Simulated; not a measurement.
# TlNiF3 (Pm-3m): band structure with PBEsol

Aim: the band structure of TlNiF3 with PBEsol.

Program: an electronic-structure code. These are calculated values, not measurements. Logs are shortened: lines on timing, memory, paths and dates and some standing lists are left out, and cuts for length are marked.

**1. The crystal as given**

Symmetry: Pm-3m, No. 221, cubic system. The conventional cell has a = 4.087 Å, b = 4.087 Å, c = 4.087 Å, α = 90.00°, β = 90.00°, γ = 90.00°. Tl (site symmetry m-3m) is surrounded by 12 F at 2.89 Å. Around Ni (site symmetry m-3m) lie 6 F at 2.04 Å. Around F (site symmetry 4/mmm) lie 2 Ni at 2.04 Å.

The cell comes from a database or a generator and needn't be the stable form of this composition.

**2. Band structure, PBEsol, collinear spin, ferromagnetic start**

input.yaml reads:

```yaml
crystal:
  lattice:
    - [4.0873575233, 0.0, 0.0]
    - [0.0, 4.0873575233, 0.0]
    - [0.0, 0.0, 4.0873575233]
  atoms:
    - { symbol: Tl, position: [0.5, 0.5, 0.5] }
    - { symbol: Ni, position: [0.0, 0.0, 0.0], spin: 1.0 }
    - { symbol: F, position: [0.0, 0.0, 0.5] }
    - { symbol: F, position: [0.0, 0.5, 0.0] }
    - { symbol: F, position: [0.5, 0.0, 0.0] }
hamiltonian:
  xc: pbesol
  pseudopotentials: { kind: paw }
magnetization:
  spin_polarized: true
kpoints:
  mp_grid: { grid: [7, 7, 7] }
  band_path:
    path:
      - [[0.0, 0.0, 0.0], [0.0, 0.5, 0.0], [0.5, 0.5, 0.0], [0.0, 0.0, 0.0], [0.5, 0.5, 0.5], [0.0, 0.5, 0.0]]
      - [[0.5, 0.5, 0.0], [0.5, 0.5, 0.5]]
    npoints: 14
scf:
  occupations: { method: fermi_dirac, width: 0.05 }
  n_extra_bands: 12
output:
  forces: true
  stress: true
  eigenvalues: true
  fatbands: true
```

Potentials or basis: built-in PAW.

Launch:

```sh
$ dft run input.yaml --threads 2 --pin off --max-ram 5632MiB --backend cpu --events-out ev --progress --plain --runs-dir out
```

What it wrote:

```text
Warning: RAYON_NUM_THREADS=2 ignored (pool sized by the plan → 2); use --threads N
scf.n_extra_bands = 12 over 26 filled bands (N_el = 52.0): the run solves 38 bands
Engine: dft, aarch64-unknown-linux-gnu
Pseudopotentials: kind: paw
Pseudopotential: Tl, paw, valence charge 13, recommended cutoff 420 eV (normal), Tl.paw
Pseudopotential: Ni, paw, valence charge 18, recommended cutoff 420 eV (normal), Ni.paw
Pseudopotential: F, paw, valence charge 7, recommended cutoff 420 eV (normal), F.paw
Functional definition: PBEsol
  exchange = pbesol_x
  correlation = pbesol_c
Crystal: 5 atoms, lattice volume = 68.285 Å³
Basis set: ecut = 420 eV, 1357 PW (Γ), exchange–correlation on 60×60×60 points (8 copies of the dense FFT grid, shifted against one another)
Bands: 38, of which v1, the nominal top of the filled ones, is band 26 counted from 1 (25 counted from 0)
Symmetry: 48 space group operations
Space group: Pm-3m (ITA 221), of the structure as read, at distance tolerance 4.1e-5 Å
Magnetic group: BNS 221.92 (UNI 1594), of the structure as read, at distance tolerance 4.1e-5 Å
k-points: 20 of 343
Non-local potential: Tl, projectors of the file, l = 0: 2, l = 1: 2, l = 2: 2, l = 3: 1
Non-local potential: Ni, projectors of the file, l = 0: 3, l = 1: 2, l = 2: 3, l = 3: 1
Non-local potential: F, projectors of the file, l = 0: 2, l = 1: 2, l = 2: 1
PAW form: soft (Blöchl's): semilocal exchange-correlation on the pseudo side does not see the compensation charge
PAW frozen core: Tl, regenerated for the run's functional, and the local potential with it (the file was generated under x = pbe(κ = 0.804, μ = 0.2195149727645171), c = pbe(β = 0.06672455060314922))
PAW frozen core: Ni, regenerated for the run's functional, and the local potential with it (the file was generated under x = pbe(κ = 0.804, μ = 0.2195149727645171), c = pbe(β = 0.06672455060314922))
PAW frozen core: F, regenerated for the run's functional, and the local potential with it (the file was generated under x = pbe(κ = 0.804, μ = 0.2195149727645171), c = pbe(β = 0.06672455060314922))
PAW one-centre angular grid: Tl, 590 points (default); XC on 64 Gauss nodes
PAW one-centre angular grid: Ni, 590 points (default); XC on 64 Gauss nodes
PAW one-centre angular grid: F, 110 points (default); XC on 64 Gauss nodes
Initial density: superposition of atomic densities (chi_scale 0.1, normalization cell, long waves kept (reshape's long-wave potential 0.05 eV rms))
Starting moments: Σ|m| = 1 μB on 1 of 5 sites
Initial wavefunctions: pseudopotential atomic-orbital guess
Functional: x = pbesol(κ = 0.804, μ = 0.12345679012345678), c = pbesol(β = 0.046)
SCF iter   1: F=—  HF=-19510.019199 eV  |F-HF|=—  |Δ(HF+E_count)|=         —  Δρ=2.20e-1 (↑1.45e-1 ↓2.20e-1)  dr2=6.92e1  dr2_m=1.77e0  M=0.083 μB ∫|m|=0.086 μB  β_m=0.30  ethr=3.10e-3  ⟨swp⟩=6.2  Hψ=6410  notcnv=0  defer=26
Mixer restart at iter 1: flushing history
[... 17 lines left out ...]
SCF iter  15: F=-19501.764217 eV  HF=-19501.764217 eV  |F-HF|=2.12e-9  |Δ(HF+E_count)|=   5.55e-8  Δρ=2.42e-6 (↑1.03e-6 ↓2.42e-6)  dr2=5.12e-9  dr2_m=3.82e-10  M=2.000 μB ∫|m|=2.033 μB  ethr=6.92e-11  ⟨swp⟩=8.9  Hψ=7969  notcnv=0
SCF 1 converged in 15 iterations: F = -19501.764217 eV  dr2 = 5.12e-9
NSCF: frozen V_eff on 86 k-points
SCF converged after 15 iterations
Magnetization: 2.0000 μB (27.0000 up, 25.0000 down)
Absolute magnetization: 2.0324 μB (∫|ρ↑−ρ↓|, with the PAW one-centre terms)
Spin contamination: 0.0018 ħ² per cell (⟨S²⟩ above its minimum at these occupations)
Per-site moments (μB) at R_I (Å): [(-0.0007569256303243168, 1.1922067665169538), (1.6827036307680938, 0.8430174891806249), (0.08420661379821397, 0.8430174891806249), (0.084206613798214, 0.8430174891806249), (0.08420661379821409, 0.8430174891806249)]
Free energy (F): -19501.764217 eV
Harris-Foulkes:  -19501.764217 eV  (|F-HF|=2.12e-9)
Internal energy: -19501.763560 eV  (E = F + TS)
E sigma→0 (E₀):  -19501.763888 eV
Entropy (-TS):   -0.000657 eV (-0.131 meV/atom)
Fermi energy:    7.601781 eV
--- Per-component energies (eV) ---
  E_band       = -517.325977
  E_kinetic    = 1221.827890
  E_local      = -7263.450259  (includes V_loc(G=0)·N_el)
  E_nonlocal   = 1187.070158
  E_hartree    = 2941.006852
  E_xc         = -545.544819
  E_vxc        = -550.578791  (∫ρ·V_xc dr)
  E_paw        = -12193.638568  (= ΣΔE_a)
  E_vpaw       = -994.220291  (= ΣTr[D̂ρ^β])
  E_aug_tail   = 0.007100  (compensation charges beyond the density's cutoff)
  E_ewald      = -4849.404795
  E_core_change = 0.362882  (= ΣΔE_core)
  E_smearing   = -0.000657  (= −TS)
  E_closure    = 0.000000  (closes the sum)
  Σ components = -19501.764217   (vs F -19501.764217, Δ=0.00e0)
--- Forces (eV/Å), atoms counted from 1 ---
  atom   1  Tl     0.00000000     0.00000000     0.00000000
  atom   2  Ni    -0.00000000     0.00000000    -0.00000000
  atom   3  F      0.00000000     0.00000000    -0.00000000
  atom   4  F      0.00000000     0.00000000     0.00000000
  atom   5  F      0.00000000    -0.00000000     0.00000000
  max |Σ_I F_I| component: 1.67e-28 eV/Å
--- Stress (GPa, compression-positive) ---
       -1.048053      -0.000000      -0.000000
       -0.000000      -1.048053       0.000000
       -0.000000       0.000000      -1.048053
  P = ⅓ Tr σ = -1.0481 GPa (-10.481 kbar)
--- Band table (eV; the first three rows and the last of 40) ---
  k-point 0 ↑: bands = ["-96.6072", "-57.1272", "-57.1272", "-57.1272", "-15.3514", "-14.7269", "-14.7269", "-1.7541", "-1.7541", "-1.6605", "-1.6605", "-1.6605", "1.9229", "1.9229", "1.9229", "3.6661", "4.0668", "4.0668", "4.0668", "4.0720", "4.0720", "4.0720", "4.7843", "4.7843", "5.4097", "5.4097", "5.4097", "12.8232", "15.3533", "15.3533", "15.3533", "18.2920", "18.2920", "22.5544", "22.5544", "22.5544", "23.0161", "23.0161"]
  k-point 1 ↑: bands = ["-96.6072", "-57.1273", "-57.1272", "-57.1272", "-15.3192", "-14.7442", "-14.7252", "-1.7703", "-1.7332", "-1.6856", "-1.6856", "-1.6593", "1.7058", "1.9891", "1.9891", "3.0049", "3.8957", "3.8957", "4.0763", "4.1006", "4.1006", "4.5769", "4.7846", "5.2822", "5.4088", "5.5617", "5.5617", "12.7479", "14.7146", "15.2857", "15.2857", "18.4862", "19.2916", "21.4574", "21.4574", "22.0168", "22.6333", "24.2787"]
  k-point 2 ↑: bands = ["-96.6072", "-57.1274", "-57.1272", "-57.1272", "-15.2363", "-14.7936", "-14.7212", "-1.8063", "-1.7401", "-1.7401", "-1.6860", "-1.6564", "1.3435", "2.1580", "2.1580", "2.2608", "3.5561", "3.5561", "4.0845", "4.1724", "4.1724", "4.7852", "5.3352", "5.4068", "5.8305", "5.8305", "5.9827", "11.8857", "14.7568", "15.1290", "15.1290", "18.9833", "20.5537", "20.5537", "20.5862", "21.0532", "22.8543", "25.3509"]
  k-point 19 ↓: bands = ["-94.4458", "-55.0153", "-55.0153", "-55.0153", "-14.7118", "-14.6796", "-14.6796", "-1.6906", "-1.6844", "-1.6844", "-1.6071", "-1.6071", "0.6780", "2.0622", "2.2418", "2.2418", "2.4947", "2.4947", "4.6963", "4.6963", "4.7045", "5.2641", "7.2091", "7.2098", "7.2098", "9.5180", "9.5180", "13.3460", "13.6911", "13.6911", "16.6289", "16.9914", "16.9914", "18.0153", "25.6037", "25.6037", "26.0915", "26.7079"]
```

Run time: 12 s. Hardware: 2 threads of Arm Neoverse V2, shared host; peak memory 0.45 GiB.

What came out:

```
Free energy             : -19501.7642 eV
Pressure                : -1.0 GPa
Band gap on the k mesh  : 0.43 eV, indirect (least direct gap 0.72 eV)
Band gap along the path : 0.40 eV, indirect (least direct gap 0.70 eV)
Net moment              : 2.00 μB per cell
Absolute moment         : 2.03 μB per cell
Site moments            : Tl -0.00; Ni +1.68; F +0.08 μB
```

Levels at the corners of the path, in eV from the valence-band top:
Spin up:
| point | band 25 | band 26 | band 27 | band 28 | band 29 | band 30 |
| --- | --- | --- | --- | --- | --- | --- |
| Γ | -2.00 | -2.00 | -2.00 | 5.41 | 7.94 | 7.94 |
| X | -1.38 | -1.38 | -0.83 | 3.32 | 7.57 | 7.57 |
| M | -1.36 | -0.53 | -0.18 | 4.80 | 4.80 | 7.14 |
| Γ | -2.00 | -2.00 | -2.00 | 5.41 | 7.94 | 7.94 |
| R | -1.22 | -0.18 | -0.18 | 6.33 | 6.33 | 6.33 |
| X | -1.38 | -1.38 | -0.83 | 3.32 | 7.57 | 7.57 |
| M | -1.36 | -0.53 | -0.18 | 4.80 | 4.80 | 7.14 |
| R | -1.22 | -0.18 | -0.18 | 6.33 | 6.33 | 6.33 |
Spin down:
```tsv
point	band 23	band 24	band 25	band 26	band 27	band 28
Γ	-0.90	-0.90	-0.90	0.40	0.40	5.82
X	-0.77	-0.38	-0.38	0.41	1.05	3.52
M	-0.38	-0.38	0.00	0.70	2.21	4.83
Γ	-0.90	-0.90	-0.90	0.40	0.40	5.82
R	-0.18	-0.18	-0.18	2.21	2.21	6.36
X	-0.77	-0.38	-0.38	0.41	1.05	3.52
M	-0.38	-0.38	0.00	0.70	2.21	4.83
R	-0.18	-0.18	-0.18	2.21	2.21	6.36
```

Expect the measured gap to be larger: semilocal functionals such as PBEsol lack the derivative discontinuity.
